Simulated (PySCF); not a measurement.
**From one method to the next for Si²⁺**

Starting from one script, swap the method and compare what comes out for Si²⁺.

Program: PySCF 2.14.0. Level of theory: each script names its method and basis. These are calculated values, not measurements.

2 further runs of the same task are left out: 2 that didn't finish.

## (1) The atom

Si²⁺: 1 atom, charge 2, spin multiplicity 1.

## (2) The base run

input.py reads:

```python
from pyscf import gto, dft
from pyscf.prop.polarizability import rhf as pol

mol = gto.M(
    atom='Si 0 0 0',
    basis='sto-3g',
    charge=2,
    spin=0,
    symmetry=True,
    verbose=4,
)
mf = dft.RKS(mol, xc='m06')
mf = mf.density_fit(auxbasis='def2-universal-jkfit')
mf.kernel()
print('polarizability (a.u.)')
print(pol.Polarizability(mf).polarizability().round(4))
mf.dip_moment()
print('orbital energies (hartree):', mf.mo_energy[..., max(0, mol.nelec[1]-3):mol.nelec[0]+3].round(4))
```

The run is started by

```console
OMP_NUM_THREADS=1 python input.py
```

The program printed:

```text
PySCF version 2.14.0

[INPUT] verbose = 4
[INPUT] num. atoms = 1
[INPUT] num. electrons = 12
[INPUT] charge = 2
[INPUT] spin (= nelec alpha-beta = 2S) = 0
[INPUT] symmetry True subgroup None
[INPUT] Mole.unit = angstrom
[INPUT] Symbol           X                Y                Z      unit          X                Y                Z       unit  Magmom
[INPUT]  1 Si     0.000000000000   0.000000000000   0.000000000000 AA    0.000000000000   0.000000000000   0.000000000000 Bohr   0.0

nuclear repulsion = 0
point group symmetry = SO3
symmetry origin: [0. 0. 0.]
symmetry axis x: [1. 0. 0.]
symmetry axis y: [0. 1. 0.]
symmetry axis z: [0. 0. 1.]
num. orbitals of irrep s+0 = 3
num. orbitals of irrep p-1 = 2
num. orbitals of irrep p+0 = 2
num. orbitals of irrep p+1 = 2
number of shells = 5
number of NR pGTOs = 27
number of NR cGTOs = 9
basis = sto-3g
ecp = {}

******** <class 'pyscf.df.df_jk.DFSymAdaptedRKS'> ********
method = DFSymAdaptedRKS
initial guess = minao
damping factor = 0
level_shift factor = 0
DIIS = <class 'pyscf.scf.diis.CDIIS'>
diis_start_cycle = 1
diis_space = 8
diis_damp = 0
SCF conv_tol = 1e-09
SCF conv_tol_grad = None
SCF max_cycles = 50
direct_scf = False
XC library pyscf.dft.libxc version 7.0.0
    S. Lehtola, C. Steigemann, M. J.T. Oliveira, and M. A.L. Marques.,  SoftwareX 7, 1–5 (2018)
XC functionals = m06
    Y. Zhao and D. G. Truhlar.,  Theor. Chem. Acc. 120, 215 (2008)
    Y. Zhao and D. G. Truhlar.,  Theor. Chem. Acc. 120, 215 (2008)
radial grids:
    Treutler-Ahlrichs [JCP 102, 346 (1995); DOI:10.1063/1.469408] (M4) radial grids

becke partition: Becke, JCP 88, 2547 (1988); DOI:10.1063/1.454033
pruning grids: <function nwchem_prune>
grids dens level: 3
symmetrized grids: True
atomic radii adjust function: <function treutler_atomic_radii_adjust>
small_rho_cutoff = 0
Freeze 0 electrons in irreps []
    12 free electrons in irreps s+0 p-1 p+0 p+1
Set gradient conv threshold to 3.16228e-05
Initial guess from minao.
tot grids = 19184
******** <class 'pyscf.df.df.DF'> ********
auxbasis = def2-universal-jkfit
init E= -285.63799712453
HOMO (s+0) = -0.39268426341048  LUMO (p+0) = -0.0161209118670862  gap/eV = 10.24681
cycle= 1 E= -285.168673516972  delta_E= 0.469  |g|= 0.163  |ddm|= 1.28
HOMO (s+0) = -1.10314241720486  LUMO (p+0) = -0.71259515187705  gap/eV = 10.62733
cycle= 2 E= -285.171952253636  delta_E= -0.00328  |g|= 0.0124  |ddm|= 0.0684
HOMO (s+0) = -1.09957428410534  LUMO (p+0) = -0.708947011447351  gap/eV = 10.62951
cycle= 3 E= -285.171971653347  delta_E= -1.94e-05  |g|= 4.03e-05  |ddm|= 0.00488
HOMO (s+0) = -1.09957173847273  LUMO (p+1) = -0.708943936620872  gap/eV = 10.62952
cycle= 4 E= -285.171971653494  delta_E= -1.47e-10  |g|= 2.16e-05  |ddm|= 7.38e-06
HOMO (s+0) = -1.09956832440142  LUMO (p+1) = -0.708939900944449  gap/eV = 10.62954
Extra cycle  E= -285.171971653553  delta_E= -5.88e-11  |g|= 1.59e-06  |ddm|= 9.17e-06
converged SCF energy = -285.171971653553
polarizability (a.u.)
Isotropic polarizability 11.3977084666
Polarizability anisotropy 1.82126393866e-13
[[11.3977 -0.      0.    ]
 [-0.     11.3977 -0.    ]
 [ 0.     -0.     11.3977]]

WARN: System has nonzero charge 2; the dipole moment is origin-dependent.
Location of origin: [0. 0. 0.]

Dipole moment(X, Y, Z, Debye):  0.00000,  0.00000,  0.00000
orbital energies (hartree): [-4.3931 -4.3931 -1.0996 -0.7089 -0.7089 -0.7089]
```

It took 0.62 s on 1 thread of Intel Xeon 6975P-C, shared host; peak memory 0.13 GiB.

In short: E(SCF) = -285.171972 Eh, 4 cycles, α(xx, yy, zz) = 11.4, 11.4, 11.4 bohr³.

## (3) MP2 (RHF)

Variant 1 changes step after the SCF: polarizability → mp2; SCF type: RKS → RHF; functional: m06 → none (Hartree–Fock); frozen orbitals: none → 5.

input.py reads:

```python
from pyscf import gto, scf, mp

mol = gto.M(
    atom='Si 0 0 0',
    basis='sto-3g',
    charge=2,
    spin=0,
    symmetry=True,
    verbose=4,
)
mf = scf.RHF(mol)
mf = mf.density_fit(auxbasis='def2-universal-jkfit')
mf.kernel()
mp.MP2(mf, frozen=5).kernel()
mf.dip_moment()
print('orbital energies (hartree):', mf.mo_energy[..., max(0, mol.nelec[1]-3):mol.nelec[0]+3].round(4))
```

The run is started by

```console
OMP_NUM_THREADS=1 python input.py
```

The program printed:

```text
[... 28 set-up lines left out, the same as in an earlier log ...]
******** <class 'pyscf.df.df_jk.DFSymAdaptedRHF'> ********
method = DFSymAdaptedRHF
[... 17 set-up lines left out, the same as in an earlier log ...]
init E= -284.996016325175
HOMO (s+0) = -0.498789279213295  LUMO (p+0) = 0.0823989935438965  gap/eV = 15.81494
cycle= 1 E= -284.797645315488  delta_E= 0.198  |g|= 0.0973  |ddm|= 1.26
HOMO (s+0) = -1.18462123528977  LUMO (p+1) = -0.532072175132259  gap/eV = 17.75676
cycle= 2 E= -284.798761494889  delta_E= -0.00112  |g|= 0.00348  |ddm|= 0.0346
HOMO (s+0) = -1.18283524771518  LUMO (p+1) = -0.530568237600142  gap/eV = 17.74909
cycle= 3 E= -284.798762932078  delta_E= -1.44e-06  |g|= 5.28e-06  |ddm|= 0.00129
HOMO (s+0) = -1.18283599777206  LUMO (p+0) = -0.530569237929335  gap/eV = 17.74908
cycle= 4 E= -284.79876293208  delta_E= -2.56e-12  |g|= 2.55e-06  |ddm|= 1.01e-06
HOMO (s+0) = -1.1828367421779  LUMO (p+0) = -0.530570207738599  gap/eV = 17.74908
Extra cycle  E= -284.798762932081  delta_E= -7.96e-13  |g|= 9.52e-08  |ddm|= 9.09e-07
converged SCF energy = -284.798762932081

******** <class 'pyscf.mp.dfmp2.DFRMP2'> ********
nocc = 1, nmo = 4
frozen orbitals 5
E(DFRMP2) = -284.822145323072  E_corr = -0.0233823909908461
E(SCS-DFRMP2) = -284.82682180127  E_corr = -0.0280588691890153
E_corr(same-spin) = 0
E_corr(oppo-spin) = -0.0233823909908461

WARN: System has nonzero charge 2; the dipole moment is origin-dependent.
Location of origin: [0. 0. 0.]

Dipole moment(X, Y, Z, Debye):  0.00000,  0.00000,  0.00000
orbital energies (hartree): [-4.9092 -4.9092 -1.1828 -0.5306 -0.5306 -0.5306]
```

Run time: 0.41 s. Hardware: 1 thread of Intel Xeon 6975P-C, shared host.

Result: E(SCF) = -284.798763 Eh, 4 cycles, E(MP2) − E(SCF) = -0.02338 Eh.

## (4) TDA

Variant 2 changes step after the SCF: polarizability → tda; number of roots: none → 5.

Changes to input.py since step 2:

```diff
@@ -1,3 +1,2 @@
-from pyscf import gto, dft
-from pyscf.prop.polarizability import rhf as pol
+from pyscf import gto, dft, tdscf
 
@@ -14,4 +13,6 @@
 mf.kernel()
-print('polarizability (a.u.)')
-print(pol.Polarizability(mf).polarizability().round(4))
+td = tdscf.TDA(mf)
+td.nstates = 5
+td.kernel()
+td.analyze()
 mf.dip_moment()
```

The run is started by

```console
OMP_NUM_THREADS=1 python input.py
```

The program printed:

```text
[... 62 set-up lines left out, the same as in an earlier log ...]
init E= -285.63799712453
HOMO (s+0) = -0.39268426341048  LUMO (p+0) = -0.0161209118670862  gap/eV = 10.24681
cycle= 1 E= -285.168673516972  delta_E= 0.469  |g|= 0.163  |ddm|= 1.28
HOMO (s+0) = -1.10314241720486  LUMO (p+0) = -0.71259515187705  gap/eV = 10.62733
cycle= 2 E= -285.171952253636  delta_E= -0.00328  |g|= 0.0124  |ddm|= 0.0684
HOMO (s+0) = -1.09957428410534  LUMO (p+0) = -0.708947011447351  gap/eV = 10.62951
cycle= 3 E= -285.171971653347  delta_E= -1.94e-05  |g|= 4.03e-05  |ddm|= 0.00488
HOMO (s+0) = -1.09957173847273  LUMO (p+1) = -0.708943936620872  gap/eV = 10.62952
cycle= 4 E= -285.171971653494  delta_E= -1.47e-10  |g|= 2.16e-05  |ddm|= 7.38e-06
HOMO (s+0) = -1.09956832440142  LUMO (p+1) = -0.708939900944449  gap/eV = 10.62954
Extra cycle  E= -285.171971653553  delta_E= -5.88e-11  |g|= 1.59e-06  |ddm|= 9.17e-06
converged SCF energy = -285.171971653553

******** <class 'pyscf.tdscf.rks.TDA'> for <class 'pyscf.df.df_jk.DFSymAdaptedRKS'> ********
nstates = 5 singlet
deg_eia_thresh = 1.000e-03
wfnsym = None
conv_tol = 1e-05
eigh lindep = 1e-12
eigh level_shift = 0
eigh max_cycle = 100

Excitation energies (eV)
[96.05094008 96.05094008 96.05094008 96.05811451 96.05811451]

** Singlet excitation energies and oscillator strengths **
Excited State   1:  ???     96.05094 eV     12.91 nm  f=0.0000
       3 -> 9        -0.50000
       5 -> 7         0.50000
Excited State   2:  ???     96.05094 eV     12.91 nm  f=0.0000
       4 -> 9        -0.50000
       5 -> 8         0.50000
Excited State   3:  ???     96.05094 eV     12.91 nm  f=0.0000
       3 -> 8         0.50000
       4 -> 7        -0.50000
Excited State   4:  s+0     96.05811 eV     12.91 nm  f=0.0000
       3 -> 7         0.57735
       4 -> 8        -0.28868
       5 -> 9        -0.28868
Excited State   5:  ???     96.05811 eV     12.91 nm  f=0.0000
       3 -> 9         0.50000
       5 -> 7         0.50000

** Transition electric dipole moments (AU) **
state          X           Y           Z        Dip. S.      Osc.
  1         0.0000      0.0000      0.0000      0.0000      0.0000
  2         0.0000      0.0000      0.0000      0.0000      0.0000
  3         0.0000      0.0000      0.0000      0.0000      0.0000
  4         0.0000      0.0000      0.0000      0.0000      0.0000
  5         0.0000      0.0000      0.0000      0.0000      0.0000

** Transition velocity dipole moments (imaginary part, AU) **
state          X           Y           Z        Dip. S.      Osc.
  1        -0.0000     -0.0000     -0.0000      0.0000      0.0000
  2        -0.0000     -0.0000     -0.0000      0.0000      0.0000
  3        -0.0000     -0.0000     -0.0000      0.0000      0.0000
  4        -0.0000     -0.0000     -0.0000      0.0000      0.0000
  5        -0.0000     -0.0000     -0.0000      0.0000      0.0000

** Transition magnetic dipole moments (imaginary part, AU) **
state          X           Y           Z
  1        -0.0000     -0.0000     -0.0000
  2        -0.0000      0.0000     -0.0000
  3        -0.0000     -0.0000     -0.0000
  4        -0.0000     -0.0000     -0.0000
  5        -0.0000     -0.0000     -0.0000

WARN: System has nonzero charge 2; the dipole moment is origin-dependent.
Location of origin: [0. 0. 0.]

Dipole moment(X, Y, Z, Debye):  0.00000,  0.00000,  0.00000
orbital energies (hartree): [-4.3931 -4.3931 -1.0996 -0.7089 -0.7089 -0.7089]
```

It took 0.59 s on 1 thread of Intel Xeon 6975P-C, shared host.

Result: E(SCF) = -285.171972 Eh (no change), 4 cycles, excitations 96.05, 96.05, 96.05, 96.06, 96.06 eV.

## (5) EOM-EE (RHF)

Variant 3 changes step after the SCF: polarizability → eomee; SCF type: RKS → RHF; functional: m06 → none (Hartree–Fock); number of roots: none → 3.

input.py reads:

```python
from pyscf import gto, scf, cc

mol = gto.M(
    atom='Si 0 0 0',
    basis='sto-3g',
    charge=2,
    spin=0,
    symmetry=True,
    verbose=4,
)
mf = scf.RHF(mol)
mf = mf.density_fit(auxbasis='def2-universal-jkfit')
mf.kernel()
mycc = cc.CCSD(mf)
mycc.kernel()
e = mycc.eeccsd(nroots=3)[0]
print('roots (eV) =', (e*27.211386).round(3))
mf.dip_moment()
print('orbital energies (hartree):', mf.mo_energy[..., max(0, mol.nelec[1]-3):mol.nelec[0]+3].round(4))
```

The run is started by

```console
OMP_NUM_THREADS=1 python input.py
```

The program printed:

```text
[... 47 set-up lines left out, the same as in an earlier log ...]
init E= -284.996016325175
HOMO (s+0) = -0.498789279213295  LUMO (p+0) = 0.0823989935438965  gap/eV = 15.81494
cycle= 1 E= -284.797645315488  delta_E= 0.198  |g|= 0.0973  |ddm|= 1.26
HOMO (s+0) = -1.18462123528977  LUMO (p+1) = -0.532072175132259  gap/eV = 17.75676
cycle= 2 E= -284.798761494889  delta_E= -0.00112  |g|= 0.00348  |ddm|= 0.0346
HOMO (s+0) = -1.18283524771518  LUMO (p+1) = -0.530568237600142  gap/eV = 17.74909
cycle= 3 E= -284.798762932078  delta_E= -1.44e-06  |g|= 5.28e-06  |ddm|= 0.00129
HOMO (s+0) = -1.18283599777206  LUMO (p+0) = -0.530569237929335  gap/eV = 17.74908
cycle= 4 E= -284.79876293208  delta_E= -2.56e-12  |g|= 2.55e-06  |ddm|= 1.01e-06
HOMO (s+0) = -1.1828367421779  LUMO (p+0) = -0.530570207738599  gap/eV = 17.74908
Extra cycle  E= -284.798762932081  delta_E= -7.96e-13  |g|= 9.52e-08  |ddm|= 9.09e-07
converged SCF energy = -284.798762932081

******** <class 'pyscf.cc.dfccsd.RCCSD'> ********
CC2 = 0
CCSD nocc = 6, nmo = 9
max_cycle = 50
direct = 0
conv_tol = 1e-07
conv_tol_normt = 1e-05
diis_space = 6
diis_start_cycle = 0
diis_start_energy_diff = 1e+09
Init t2, MP2 energy = -284.825159989914  E_corr(MP2) -0.0263970578324765
Init E_corr(RCCSD) = -0.0263970578324775
cycle = 1  E_corr(RCCSD) = -0.0363426871633171  dE = -0.00994562933  norm(t1,t2) = 0.0574806
cycle = 2  E_corr(RCCSD) = -0.0404166423915152  dE = -0.00407395523  norm(t1,t2) = 0.0232907
cycle = 3  E_corr(RCCSD) = -0.0430557396636919  dE = -0.00263909727  norm(t1,t2) = 0.00919597
cycle = 4  E_corr(RCCSD) = -0.0430341371788573  dE = 2.16024848e-05  norm(t1,t2) = 7.54207e-05
cycle = 5  E_corr(RCCSD) = -0.04303416378013  dE = -2.66012726e-08  norm(t1,t2) = 2.26965e-06
RCCSD converged
E(RCCSD) = -284.8417970958614  E_corr = -0.04303416378012998

******** <class 'pyscf.cc.eom_rccsd.EOMEESinglet'> ********
max_space = 20
max_cycle = 50
conv_tol = 1e-07
partition = None
EOM-CCSD root 0 E = 0.6765034667750403  qpwt = 2.313e-05  conv = True
EOM-CCSD root 1 E = 0.6765034667750403  qpwt = 2.313e-05  conv = True

******** <class 'pyscf.cc.eom_rccsd.EOMEETriplet'> ********
max_space = 20
max_cycle = 50
conv_tol = 1e-07
partition = None
EOM-CCSD root 0 E = 0.6214844490005699  qpwt = 2.27511e-05  conv = True
EOM-CCSD root 1 E = 0.6214844490005709  qpwt = 2.27511e-05  conv = True
roots (eV) = [16.911 16.911 18.409 18.409]

WARN: System has nonzero charge 2; the dipole moment is origin-dependent.
Location of origin: [0. 0. 0.]

Dipole moment(X, Y, Z, Debye):  0.00000,  0.00000,  0.00000
orbital energies (hartree): [-4.9092 -4.9092 -1.1828 -0.5306 -0.5306 -0.5306]
```

Wall time 0.49 s (1 thread of Intel Xeon 6975P-C, shared host).

Outcome: E(SCF) = -284.798763 Eh, 4 cycles, E(CCSD) − E(SCF) = -0.04303 Eh, excitation roots 16.911, 16.911, 18.409, 18.409 eV.

## (6) Wb97

Variant 4 changes functional: m06 → wb97.

Changes to input.py since step 2:

```diff
@@ -11,3 +11,3 @@
 )
-mf = dft.RKS(mol, xc='m06')
+mf = dft.RKS(mol, xc='wb97')
 mf = mf.density_fit(auxbasis='def2-universal-jkfit')
```

The run is started by

```console
OMP_NUM_THREADS=1 python input.py
```

The program printed:

```text
[... 43 set-up lines left out, the same as in an earlier log ...]
XC functionals = wb97
    J.-D. Chai and M. Head-Gordon.,  J. Chem. Phys. 128, 084106 (2008)
[... 14 set-up lines left out, the same as in an earlier log ...]
Create RSH-DF object <pyscf.df.df.DF object> for omega=0.4
[... 1 set-up line left out, the same as in an earlier log ...]
auxbasis = auxmol.basis = def2-universal-jkfit
init E= -285.520474026059
HOMO (s+0) = -0.49381602743305  LUMO (p+1) = 0.0278898797360341  gap/eV = 14.19634
cycle= 1 E= -285.197688822917  delta_E= 0.323  |g|= 0.151  |ddm|= 1.28
HOMO (s+0) = -1.19228044877987  LUMO (p+0) = -0.596944046979731  gap/eV = 16.19993
cycle= 2 E= -285.200578259622  delta_E= -0.00289  |g|= 0.00487  |ddm|= 0.0618
HOMO (s+0) = -1.18864231308762  LUMO (p+0) = -0.59326759656889  gap/eV = 16.20097
cycle= 3 E= -285.200581288879  delta_E= -3.03e-06  |g|= 1.43e-05  |ddm|= 0.00194
HOMO (s+0) = -1.18864080247232  LUMO (p+0) = -0.593265500078875  gap/eV = 16.20099
cycle= 4 E= -285.200581288898  delta_E= -1.92e-11  |g|= 7.41e-06  |ddm|= 2.77e-06
HOMO (s+0) = -1.1886390121198  LUMO (p+0) = -0.593263082810741  gap/eV = 16.20100
Extra cycle  E= -285.200581288905  delta_E= -7.05e-12  |g|= 2.18e-07  |ddm|= 3.05e-06
converged SCF energy = -285.200581288905
polarizability (a.u.)
Isotropic polarizability 10.8307607725
Polarizability anisotropy 1.19412937837e-13
[[10.8308  0.     -0.    ]
 [ 0.     10.8308  0.    ]
 [-0.      0.     10.8308]]

WARN: System has nonzero charge 2; the dipole moment is origin-dependent.
Location of origin: [0. 0. 0.]

Dipole moment(X, Y, Z, Debye):  0.00000,  0.00000,  0.00000
orbital energies (hartree): [-4.3917 -4.3917 -1.1886 -0.5933 -0.5933 -0.5933]
```

Run time: 0.57 s. Hardware: 1 thread of Intel Xeon 6975P-C, shared host.

This run: E(SCF) = -285.200581 Eh, 4 cycles, α(xx, yy, zz) = 10.8, 10.8, 10.8 bohr³.

## (7) EOM-EE (RHF)

Variant 5 changes step after the SCF: polarizability → eomee; SCF type: RKS → RHF; functional: m06 → none (Hartree–Fock); frozen orbitals: none → 5; number of roots: none → 4.

input.py reads:

```python
from pyscf import gto, scf, cc

mol = gto.M(
    atom='Si 0 0 0',
    basis='sto-3g',
    charge=2,
    spin=0,
    symmetry=True,
    verbose=4,
)
mf = scf.RHF(mol)
mf = mf.density_fit(auxbasis='def2-universal-jkfit')
mf.kernel()
mycc = cc.CCSD(mf, frozen=5)
mycc.kernel()
e = mycc.eeccsd(nroots=4)[0]
print('roots (eV) =', (e*27.211386).round(3))
mf.dip_moment()
print('orbital energies (hartree):', mf.mo_energy[..., max(0, mol.nelec[1]-3):mol.nelec[0]+3].round(4))
```

The run is started by

```console
OMP_NUM_THREADS=1 python input.py
```

The program printed:

```text
[... 47 set-up lines left out, the same as in an earlier log ...]
init E= -284.996016325175
HOMO (s+0) = -0.498789279213295  LUMO (p+0) = 0.0823989935438965  gap/eV = 15.81494
cycle= 1 E= -284.797645315488  delta_E= 0.198  |g|= 0.0973  |ddm|= 1.26
HOMO (s+0) = -1.18462123528977  LUMO (p+1) = -0.532072175132259  gap/eV = 17.75676
cycle= 2 E= -284.798761494889  delta_E= -0.00112  |g|= 0.00348  |ddm|= 0.0346
HOMO (s+0) = -1.18283524771518  LUMO (p+1) = -0.530568237600142  gap/eV = 17.74909
cycle= 3 E= -284.798762932078  delta_E= -1.44e-06  |g|= 5.28e-06  |ddm|= 0.00129
HOMO (s+0) = -1.18283599777206  LUMO (p+0) = -0.530569237929335  gap/eV = 17.74908
cycle= 4 E= -284.79876293208  delta_E= -2.56e-12  |g|= 2.55e-06  |ddm|= 1.01e-06
HOMO (s+0) = -1.1828367421779  LUMO (p+0) = -0.530570207738599  gap/eV = 17.74908
Extra cycle  E= -284.798762932081  delta_E= -7.96e-13  |g|= 9.52e-08  |ddm|= 9.09e-07
converged SCF energy = -284.798762932081

******** <class 'pyscf.cc.dfccsd.RCCSD'> ********
CC2 = 0
CCSD nocc = 1, nmo = 4
frozen orbitals 5
max_cycle = 50
direct = 0
conv_tol = 1e-07
conv_tol_normt = 1e-05
diis_space = 6
diis_start_cycle = 0
diis_start_energy_diff = 1e+09
Init t2, MP2 energy = -284.822145323339  E_corr(MP2) -0.023382391258282
Init E_corr(RCCSD) = -0.023382391258282
cycle = 1  E_corr(RCCSD) = -0.0334815883038131  dE = -0.010099197  norm(t1,t2) = 0.0578249
cycle = 2  E_corr(RCCSD) = -0.0375843776565162  dE = -0.00410278935  norm(t1,t2) = 0.0234913
cycle = 3  E_corr(RCCSD) = -0.0402671231351831  dE = -0.00268274548  norm(t1,t2) = 0.00928758
cycle = 4  E_corr(RCCSD) = -0.0402496256883274  dE = 1.74974469e-05  norm(t1,t2) = 7.98981e-05
cycle = 5  E_corr(RCCSD) = -0.0402473215529642  dE = 2.30413536e-06  norm(t1,t2) = 1.85967e-05
cycle = 6  E_corr(RCCSD) = -0.0402464106381639  dE = 9.109148e-07  norm(t1,t2) = 1.05245e-05
cycle = 7  E_corr(RCCSD) = -0.0402459228487466  dE = 4.87789417e-07  norm(t1,t2) = 7.33322e-06
cycle = 8  E_corr(RCCSD) = -0.0402442939831754  dE = 1.62886557e-06  norm(t1,t2) = 5.62433e-06
cycle = 9  E_corr(RCCSD) = -0.0402443174845658  dE = -2.35013904e-08  norm(t1,t2) = 8.21297e-08
RCCSD converged
E(RCCSD) = -284.8390072495658  E_corr = -0.04024431748456581

******** <class 'pyscf.cc.eom_rccsd.EOMEESinglet'> ********
max_space = 20
max_cycle = 50
conv_tol = 1e-07
partition = None
EOM-CCSD root 0 E = 0.6753086181331067  qpwt = 0  conv = True

******** <class 'pyscf.cc.eom_rccsd.EOMEETriplet'> ********
max_space = 20
max_cycle = 50
conv_tol = 1e-07
partition = None
EOM-CCSD root 0 E = 0.6202156575530335  qpwt = 0  conv = True

******** <class 'pyscf.cc.eom_rccsd.EOMEESpinFlip'> ********
max_space = 20
max_cycle = 50
conv_tol = 1e-07
partition = None
EOM-CCSD root 0 E = 0.6202156575530335  qpwt = 0  conv = True
roots (eV) = [16.877 16.877 16.877 18.376]

WARN: System has nonzero charge 2; the dipole moment is origin-dependent.
Location of origin: [0. 0. 0.]

Dipole moment(X, Y, Z, Debye):  0.00000,  0.00000,  0.00000
orbital energies (hartree): [-4.9092 -4.9092 -1.1828 -0.5306 -0.5306 -0.5306]
```

Wall time 0.47 s (1 thread of Intel Xeon 6975P-C, shared host).

Result: E(SCF) = -284.798763 Eh, 4 cycles, E(CCSD) − E(SCF) = -0.04024 Eh, excitation roots 16.877, 16.877, 16.877, 18.376 eV.

## (8) All runs together

```tsv
run	E(SCF) (hartree)	from base (eV)	cycles	gap (eV)	after the SCF
base	-285.171972	0	4	10.63	n/a
MP2 (RHF)	-284.798763	not comparable	4	17.75	MP2 correlation -0.636 eV, core frozen
TDA	-285.171972	0.0000	4	10.63	lowest root found 96.05 eV (a core excitation: the solver missed the valence states)
EOM-EE (RHF)	-284.798763	not comparable	4	17.75	CCSD correlation -1.171 eV, first root 16.91 eV
wb97	-285.200581	not comparable	4	16.20	n/a
EOM-EE (RHF)	-284.798763	not comparable	4	17.75	CCSD correlation -1.095 eV, core frozen, first root 16.88 eV
```

Wall time on 1 thread of Intel Xeon 6975P-C, shared host, start-up included: base 0.62 s; MP2 (RHF) 0.41 s; TDA 0.59 s; EOM-EE (RHF) 0.49 s; wb97 0.57 s; EOM-EE (RHF) 0.47 s.

What this shows: A lower total energy from another functional means nothing by itself.
